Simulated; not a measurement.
What does this script print? It uses the Python package of the program (0.2.0).

The script, `la3inn_scf.py`:
```python
# -*- coding: utf-8 -*-
"""Ground state of La3InN at the given structure."""

from pathlib import Path
import sys

import dft as az
import numpy as np
from pymatgen.core import Lattice, Structure
from pymatgen.io.ase import AseAtomsAdaptor

pmg_structure = Structure(
    Lattice([[5.1275, 0.0, 0.0], [0.0, 5.1275, 0.0], [0.0, 0.0, 5.1275]]),
    ["La", "La", "La", "In", "N"],
    [
        [0.5, 0.5, 0.0],
        [0.0, 0.5, 0.5],
        [0.5, 0.0, 0.5],
        [0.0, 0.0, 0.0],
        [0.5, 0.5, 0.5],
    ],
)
la3inn = az.Crystal.from_ase(AseAtomsAdaptor.get_atoms(pmg_structure))

# the calculation
job = (
    la3inn.calculation()
    .functional("pbe")
    .pseudopotentials("nc")
    .kpoints(4, center="gamma")
    .occupations("cold", width=0.15)
    .scf(tolerance=1e-07)
    .forces()
    .density()
    .potential()
    .electron_localization_function()
    .output_files(volumetric_format="npy")
    .stress()
    .band_table()
    .xc_energy_on_converged_density(["revpbe", "pbesol", "blyp"])
)
try:
    outcome = job.run(threads=1)
except az.NonConvergedError as error:
    sys.exit(f"no convergence: {error}")
except az.RefusalError as error:
    sys.exit(f"input refused: {error}")
summary = outcome.report

for key in ("converged", "n_iterations", "n_electrons", "n_kpoints", "n_pw", "n_symmetry_ops", "free_energy_ev", "fermi_energy_ev"):
    print(f"{key:18s} {summary[key]}")

if outcome.unlabelled_reasons:
    print("not a label:", outcome.unlabelled_reasons)
else:
    print(outcome.training_frame().splitlines()[0], "atoms in the frame")

folder = Path(outcome.write_results("fields"))
for name in sorted(p.name for p in folder.glob("*.npy")):
    field = np.load(folder / name)
    print(f"{name:16s} {str(field.shape):16s} min {field.min():10.4f}  mean {field.mean():10.4f}  max {field.max():10.4f}")

# pressure is a third of the trace
sigma = summary["stress_gpa"]
voigt = [sigma[0][0], sigma[1][1], sigma[2][2], sigma[1][2], sigma[0][2], sigma[0][1]]
print("stress xx yy zz yz xz xy (GPa):", " ".join(f"{s:.3f}" for s in voigt))
print("P =", round(10 * float(np.mean(voigt[:3])), 2), "kbar")

gap = None if "band_edges_ev" not in summary else summary["band_edges_ev"][1] - summary["band_edges_ev"][0]
print("gap on the k mesh:", "none reported" if gap is None else f"{gap:.3f} eV")

for entry in summary.get("xc_energy_on_converged_density", []):
    print(entry["functional"], {k: round(v, 3) for k, v in entry.items() if isinstance(v, float)})
```

```console
$ python la3inn_scf.py
DeckWarning: basis.ecutwfc = 1496.626244 eV, auto-derived from the records' recommended cutoffs: set by La (normal level)
DeckWarning: output.stress: scf.convergence.dr2_threshold = 1e-7 eV (the SCF's general default) is looser than the 5e-10 eV advised for a printed stress (1e-10 eV for each atom of the cell: 5). What an SCF threshold leaves in a stress goes as its square root, [...]
converged          True
n_iterations       9
n_electrons        51.0
n_kpoints          10
n_pw               17773
n_symmetry_ops     48
free_energy_ev     -4970.871572738262
fermi_energy_ev    11.7226547483327
5 atoms in the frame
elf.npy          (72, 72, 72)     min     0.0000  mean     0.3436  max     0.8780
rho.npy          (72, 72, 72)     min     0.0031  mean     0.3783  max     7.2570
v_es.npy         (72, 72, 72)     min  -201.1364  mean     3.5516  max    15.3194
v_tot.npy        (72, 72, 72)     min  -242.7956  mean    -6.8310  max     8.2676
stress xx yy zz yz xz xy (GPa): 0.611 0.611 0.611 0.000 0.000 0.000
P = 6.11 kbar
gap on the k mesh: none reported
revpbe {'e_xc_with_core_ev': -1328.338, 'free_energy_ev': -4972.794}
pbesol {'e_xc_with_core_ev': -1314.901, 'free_energy_ev': -4959.357}
blyp {'e_xc_with_core_ev': -1310.523, 'free_energy_ev': -4954.979}
```
(Warnings from the package without file and line, shortened.)

Reading the output:
- These settings explore the input space; cutoff and mesh may be short of convergence.
- BLYP can be off by several per cent in the lattices of metals, and by several GPa in the pressure at a fixed cell.
- For a metal this k-point mesh is coarse: on a finer one energies can move by several to tens of meV an atom and pressures by half a GPa or more, differences at one mesh by less.
- The zero of the levels is a convention of the potentials, so an absolute Fermi energy is no work function.
- The fields are valence quantities on the plane-wave grid; their values near the nuclei depend on the potentials.
- The structure is a deposited one; some such entries were measured under pressure or heat, so a shift against it needn't be the functional's error alone.
- Gaps and levels are Kohn-Sham values on a finite set of k-points, without spin-orbit coupling.

(A comment or docstring line of the script was reworded after the run, the code is as it ran; lines on the test bed's own set-up are left out of the output.)

Time and hardware: of two timed runs behind this (inputs of 5 atoms), the shorter needed 41 s of wall time and the longer 42 s, on one thread (processor not recorded). The program was a development build.
